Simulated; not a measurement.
**H7HfN3O: single points with varied inputs**

How do the results and run time of H7HfN3O respond when the settings are drawn wide?

Computed with an electronic-structure code, Gaussian basis. Level: the settings change from run to run.

### 1 The molecule

The structure was relaxed beforehand with PBE0-D4 in a triple-zeta def2 set. Hf takes a core potential in def2 sets; no spin-orbit term is included.

SMILES `[NH2][Hf]([NH2])([NH2])[OH]`, 12 atoms, charge 0, spin multiplicity 1.

Atoms are counted from 1 here; the program's logs count them from 0.

Bond lengths: N1–Hf2 2.046 Å, N1–H6 1.010 Å, N1–H7 1.010 Å, Hf2–N3 2.045 Å, Hf2–N4 2.047 Å, Hf2–O5 1.938 Å, N3–H8 1.010 Å, N3–H9 1.010 Å, N4–H10 1.010 Å, N4–H11 1.010 Å, O5–H12 0.950 Å. Angles: Hf2–N1–H6 124.8°, Hf2–N1–H7 126.3°, H6–N1–H7 108.7°, N1–Hf2–N3 105.9°, N1–Hf2–N4 106.3°, N1–Hf2–O5 113.8°, N3–Hf2–N4 108.3°, N3–Hf2–O5 110.9°, N4–Hf2–O5 111.1°, Hf2–N3–H8 125.8°, Hf2–N3–H9 124.9°, H8–N3–H9 108.5°, Hf2–N4–H10 126.5°, Hf2–N4–H11 124.6°, H10–N4–H11 108.7°, Hf2–O5–H12 164.1°.

### 2 wB97/def2-mTZVPP

Set apart from the defaults: atoms shaken by 0.15 Å, density fitting with def2-universal-jkfit, a grid of angular degree 23.

Contents of in.yaml:

```yaml
crystal:
  periodic: [false, false, false]
  atoms:
    - {symbol: N, position_ang: [-1.773433, 0.589346, -0.151614]}
    - {symbol: Hf, position_ang: [0.271960, 0.064070, -0.071253]}
    - {symbol: N, position_ang: [0.397843, -1.299214, 1.562309]}
    - {symbol: N, position_ang: [0.920579, -0.776062, -1.554134]}
    - {symbol: O, position_ang: [1.502160, 1.727842, 0.237953]}
    - {symbol: H, position_ang: [-2.660075, 0.316465, 0.306931]}
    - {symbol: H, position_ang: [-2.011710, 1.216671, -0.546107]}
    - {symbol: H, position_ang: [0.235504, -0.947848, 2.801961]}
    - {symbol: H, position_ang: [0.310916, -2.028751, 1.487410]}
    - {symbol: H, position_ang: [1.687325, -0.896069, -1.871976]}
    - {symbol: H, position_ang: [0.268115, -1.309785, -2.196152]}
    - {symbol: H, position_ang: [1.735966, 2.797592, 0.369845]}
basis:
  gaussian: {orbitals: def2-mTZVPP, fitting: {mean_field: def2-universal-jkfit}, final_grid: {core_spheres: 8, valence_spheres: 7, degree: 23}}
hamiltonian: {xc: {name: wB97}}
output: {forces: true}
```

On the command line:

```console
dft run in.yaml --threads 4 --pin off --events-out ev --progress --plain --max-ram 11315MiB
```

Standard output, shortened:

```text
Functional definition: wB97
  name "wB97"
  cite "Chai & Head-Gordon, J. Chem. Phys. 128, 084106 (2008) doi:10.1063/1.2834918"
  cite "Becke, J. Chem. Phys. 107, 8554 (1997) doi:10.1063/1.475007"
[...]
  # The coefficients of nought are those of the uniform gas.
[...]
      + integral(e_c_pw_opposite_spin*poly(b97_u_opposite, 1, cos1, cos2, cos3, cos4))
661 factors; integrals over basis functions are off by at most 8.8e-1 eV
661 factors; integrals over basis functions are off by at most 1.3e-4 eV
[...]
mean field -7935.01603885 eV, -291.6064608806 hartree, gradient 2.0e-5 eV, S^2 0.000000; 0 other end points of the search recorded, 0 dependent functions left out
[...]
reference -7935.01602977 eV, -291.6064605470 hartree; 24, 24 occupied and 143, 143 virtual orbitals, 661 factors
Total energy: -7935.01602977 eV, -291.6064605470 hartree
Atom 0 at    -1.773433     0.589346    -0.151614 Å, force     6.071490   -18.906258    11.950258 eV/Å
Atom 1 at     0.271960     0.064070    -0.071253 Å, force    -1.799423     5.207601     8.162481 eV/Å
Atom 2 at     0.397843    -1.299214     1.562309 Å, force     2.907794    34.154147     7.132442 eV/Å
Atom 3 at     0.920579    -0.776062    -1.554134 Å, force   -11.768856    -2.671356    -1.858586 eV/Å
Atom 4 at     1.502160     1.727842     0.237953 Å, force     0.026859     3.199607     0.251077 eV/Å
Atom 5 at    -2.660075     0.316465     0.306931 Å, force     1.376310    -0.533605    -0.002034 eV/Å
Atom 6 at    -2.011710     1.216671    -0.546107 Å, force    -6.623782    19.304794   -12.484548 eV/Å
Atom 7 at     0.235504    -0.947848     2.801961 Å, force     0.717366    -1.649970    -5.735719 eV/Å
Atom 8 at     0.310916    -2.028751     1.487410 Å, force    -3.601944   -32.086709    -2.596279 eV/Å
Atom 9 at     1.687325    -0.896069    -1.871976 Å, force    13.093794    -1.810674    -5.243654 eV/Å
Atom 10 at     0.268115    -1.309785    -2.196152 Å, force     0.882539     0.917511     1.067384 eV/Å
Atom 11 at     1.735966     2.797592     0.369845 Å, force    -1.282148    -5.125088    -0.642822 eV/Å
Dipole moment:    -0.147040    -0.055980    -0.320307 e Å
```

Run time: 1.6 s. Hardware: 4 threads of Arm Neoverse V2, shared host; peak memory 0.32 GiB.

Largest force 35.012 eV/Å, dipole 1.71 D.

### 3 revPBE/def2-SVP

Set apart from the defaults: a grid of angular degree 23, D4 dispersion.

Contents of in.yaml:

```yaml
crystal:
  periodic: [false, false, false]
  atoms:
    - {symbol: N, position_ang: [-1.787343, 0.733001, -0.178915]}
    - {symbol: Hf, position_ang: [0.175598, 0.200789, 0.043282]}
    - {symbol: N, position_ang: [0.230214, -1.098484, 1.622033]}
    - {symbol: N, position_ang: [0.689490, -0.823759, -1.652445]}
    - {symbol: O, position_ang: [1.364706, 1.701654, 0.340233]}
    - {symbol: H, position_ang: [-2.550788, 0.362965, 0.368417]}
    - {symbol: H, position_ang: [-2.145149, 1.459060, -0.783596]}
    - {symbol: H, position_ang: [0.376899, -0.847523, 2.589667]}
    - {symbol: H, position_ang: [0.267434, -2.104475, 1.541947]}
    - {symbol: H, position_ang: [1.622763, -0.950783, -2.017259]}
    - {symbol: H, position_ang: [0.028681, -1.206938, -2.312832]}
    - {symbol: H, position_ang: [1.727514, 2.574504, 0.439469]}
basis:
  gaussian: {orbitals: def2-SVP, final_grid: {core_spheres: 8, valence_spheres: 7, degree: 23}}
hamiltonian: {xc: {name: revPBE}, dispersion: d4}
```

Launched as before.

Standard output:

```text
Functional definition: revPBE
  name "revPBE"
  cite "Zhang & Yang, Phys. Rev. Lett. 80, 890 (1998) doi:10.1103/PhysRevLett.80.890"
  cite "Perdew, Burke & Ernzerhof, Phys. Rev. Lett. 77, 3865 (1996) doi:10.1103/PhysRevLett.77.3865"
  parameter kappa = 1.245
  parameter beta = 0.06672455060314922
  exchange = pbe_x(kappa = kappa, mu = beta*pi^2/3)
  correlation = pbe_c(beta = beta)
1379 factors; their error is unknown
mean field evaluation 1: about -7907.4824 eV, gradient 1.2e2 eV
mean field evaluation 2: about -7752.6132 eV, gradient 2.6e2 eV
mean field evaluation 4: about -7935.6346 eV, gradient 2.6e1 eV
mean field evaluation 8: about -7937.0412 eV, gradient 1.7e-1 eV
mean field evaluation 16: about -7936.9520 eV, gradient 2.0e-4 eV
mean field -7936.95203006 eV, -291.6776072454 hartree, gradient 5.8e-5 eV, S^2 0.000000; 0 other end points of the search recorded, 0 dependent functions left out
reference -7936.95213965 eV, -291.6776112726 hartree; 24, 24 occupied and 99, 99 virtual orbitals, 1379 factors
Total energy: -7937.48979622 eV, -291.6973697874 hartree
```

It took 0.7 s on 4 threads of Arm Neoverse V2, shared host.

### 4 HSE06/def2-TZVPD

This run has coordinates scaled by 0.96, density fitting with def2-universal-jkfit, a point charge of 1.00 e beside it, D3(BJ) with three-body dispersion.

Contents of in.yaml:

```yaml
crystal:
  periodic: [false, false, false]
  atoms:
    - {symbol: N, position_ang: [-1.715849, 0.703681, -0.171758]}
    - {symbol: Hf, position_ang: [0.168574, 0.192757, 0.041550]}
    - {symbol: N, position_ang: [0.221006, -1.054545, 1.557152]}
    - {symbol: N, position_ang: [0.661910, -0.790809, -1.586347]}
    - {symbol: O, position_ang: [1.310118, 1.633587, 0.326624]}
    - {symbol: H, position_ang: [-2.448756, 0.348446, 0.353680]}
    - {symbol: H, position_ang: [-2.059343, 1.400698, -0.752252]}
    - {symbol: H, position_ang: [0.361823, -0.813622, 2.486080]}
    - {symbol: H, position_ang: [0.256736, -2.020296, 1.480269]}
    - {symbol: H, position_ang: [1.557852, -0.912752, -1.936569]}
    - {symbol: H, position_ang: [0.027534, -1.158661, -2.220319]}
    - {symbol: H, position_ang: [1.658414, 2.471524, 0.421890]}
basis:
  gaussian: {orbitals: def2-TZVPD, fitting: {mean_field: def2-universal-jkfit}, point_charges: [{charge: 1.00, position_ang: [5.384, 0.729, -0.902]}]}
hamiltonian: {xc: {name: HSE06}, dispersion: d3bjatm}
output: {forces: true}
```

Launched as before.

Standard output, shortened:

```text
Functional definition: HSE06
  name "HSE06"
  cite "Heyd, Scuseria & Ernzerhof, J. Chem. Phys. 118, 8207 (2003) doi:10.1063/1.1564060"
  cite "Krukau, Vydrov, Izmaylov & Scuseria, J. Chem. Phys. 125, 224106 (2006) doi:10.1063/1.2404663"
  cite "Heyd & Scuseria, J. Chem. Phys. 120, 7274 (2004) doi:10.1063/1.1668634"
  cite "Ernzerhof & Perdew, J. Chem. Phys. 109, 3313 (1998) doi:10.1063/1.476928"
  cite "Perdew, Burke & Ernzerhof, Phys. Rev. Lett. 77, 3865 (1996) doi:10.1103/PhysRevLett.77.3865"
  parent pbe
[...]
  # The whole range is PBE's own exchange, as in plane waves. The composition of these papers is wPBEh.
[...]
661 factors; integrals over basis functions are off by at most 8.8e-1 eV
661 factors; integrals over basis functions are off by at most 2.3e-7 eV
[...]
Atom 2 at     0.221006    -1.054545     1.557152 Å, force    -0.024779     0.240261    -0.253427 eV/Å
Atom 3 at     0.661910    -0.790809    -1.586347 Å, force     0.264675     0.025552     0.231072 eV/Å
Atom 4 at     1.310118     1.633587     0.326624 Å, force     1.438566     0.097171     0.047614 eV/Å
Atom 5 at    -2.448756     0.348446     0.353680 Å, force    -1.648062    -0.791492     1.159292 eV/Å
Atom 6 at    -2.059343     1.400698    -0.752252 Å, force    -0.779763     1.534663    -1.293612 eV/Å
Atom 7 at     0.361823    -0.813622     2.486080 Å, force     0.223702     0.515213     2.082092 eV/Å
Atom 8 at     0.256736    -2.020296     1.480269 Å, force     0.001206    -2.161161    -0.137934 eV/Å
Atom 9 at     1.557852    -0.912752    -1.936569 Å, force     1.877298    -0.388361    -0.855018 eV/Å
Atom 10 at     0.027534    -1.158661    -2.220319 Å, force    -1.393184    -0.837437    -1.425461 eV/Å
Atom 11 at     1.658414     2.471524     0.421890 Å, force     0.796871     2.404608     0.358368 eV/Å
Dipole moment:    -0.306979     0.083909     0.053698 e Å
```

It took 4.1 s on 4 threads of Arm Neoverse V2, shared host; peak memory 0.74 GiB.

Largest force 2.558 eV/Å, dipole 1.55 D.

### 5 B97M-V/x2c-TZVPPall

This run has a point charge of -1.00 e beside it, high accuracy, the search for lower states set to full.

Contents of in.yaml:

```yaml
crystal:
  periodic: [false, false, false]
  atoms:
    - {symbol: N, position_ang: [-1.787343, 0.733001, -0.178915]}
    - {symbol: Hf, position_ang: [0.175598, 0.200789, 0.043282]}
    - {symbol: N, position_ang: [0.230214, -1.098484, 1.622033]}
    - {symbol: N, position_ang: [0.689490, -0.823759, -1.652445]}
    - {symbol: O, position_ang: [1.364706, 1.701654, 0.340233]}
    - {symbol: H, position_ang: [-2.550788, 0.362965, 0.368417]}
    - {symbol: H, position_ang: [-2.145149, 1.459060, -0.783596]}
    - {symbol: H, position_ang: [0.376899, -0.847523, 2.589667]}
    - {symbol: H, position_ang: [0.267434, -2.104475, 1.541947]}
    - {symbol: H, position_ang: [1.622763, -0.950783, -2.017259]}
    - {symbol: H, position_ang: [0.028681, -1.206938, -2.312832]}
    - {symbol: H, position_ang: [1.727514, 2.574504, 0.439469]}
basis:
  gaussian: {orbitals: x2c-TZVPPall, point_charges: [{charge: -1.00, position_ang: [6.345, -0.461, 0.862]}]}
hamiltonian: {xc: {name: B97M-V}}
accuracy: high
scf: {lower_state_search: full}
output: {forces: true}
```

Launched as before.

Standard output, shortened:

```text
Functional definition: B97M-V
  name "B97M-V"
  cite "Mardirossian & Head-Gordon, J. Chem. Phys. 142, 074111 (2015) doi:10.1063/1.4907719"
  cite "Becke, J. Chem. Phys. 107, 8554 (1997) doi:10.1063/1.475007"
  cite "Vydrov & Van Voorhis, J. Chem. Phys. 133, 244103 (2010) doi:10.1063/1.3521275"
  # Of w^i u^j: cxij and so on, Table III.
[...]
  gx(w, u) = cx00 + cx01*u + cx02*u^2 + (cx10 + cx11*u)*w
  gss(w, u) = css00 + css02*u^2 + css10*w + (css32*w^3 + css42*w^4)*u^2
  gos(w, u) = cos00 + cos01*u + cos03*u^3 + cos10*w + cos32*w^3*u^2
[...]
      + integral(e_c_pw_mod_opposite_spin*gos(b97_w_opposite, b97_u_opposite)) + vv10(b, c)
5500 factors; integrals over basis functions are off by at most 1.4e-7 eV
[...]
mean field -416929.52510017 eV, -15321.8774424489 hartree, gradient 1.2e-8 eV, S^2 0.000000; 3 other end points of the search recorded, 0 dependent functions left out
[...]
Atom 2 at     0.230214    -1.098484     1.622033 Å, force    -0.274904     0.172369    -0.209374 eV/Å
Atom 3 at     0.689490    -0.823759    -1.652445 Å, force    -0.211657     0.142026     0.136159 eV/Å
Atom 4 at     1.364706     1.701654     0.340233 Å, force    -0.608699    -0.270093    -0.104187 eV/Å
Atom 5 at    -2.550788     0.362965     0.368417 Å, force     0.125322     0.130722    -0.144939 eV/Å
Atom 6 at    -2.145149     1.459060    -0.783596 Å, force     0.018642    -0.151644     0.150107 eV/Å
Atom 7 at     0.376899    -0.847523     2.589667 Å, force     0.068537    -0.104230    -0.209530 eV/Å
Atom 8 at     0.267434    -2.104475     1.541947 Å, force     0.084335     0.219188     0.071641 eV/Å
Atom 9 at     1.622763    -0.950783    -2.017259 Å, force    -0.152312     0.009156     0.101142 eV/Å
Atom 10 at     0.028681    -1.206938    -2.312832 Å, force     0.180577     0.062584     0.101163 eV/Å
Atom 11 at     1.727514     2.574504     0.439469 Å, force     0.023202    -0.271523    -0.013586 eV/Å
Dipole moment:     0.222748     0.107845     0.022399 e Å
```

Wall time 4.1 min (4 threads of Arm Neoverse V2, shared host); peak memory 3.5 GiB.

Largest force 0.776 eV/Å, dipole 1.19 D.

(Continued in part 2 of 2.)
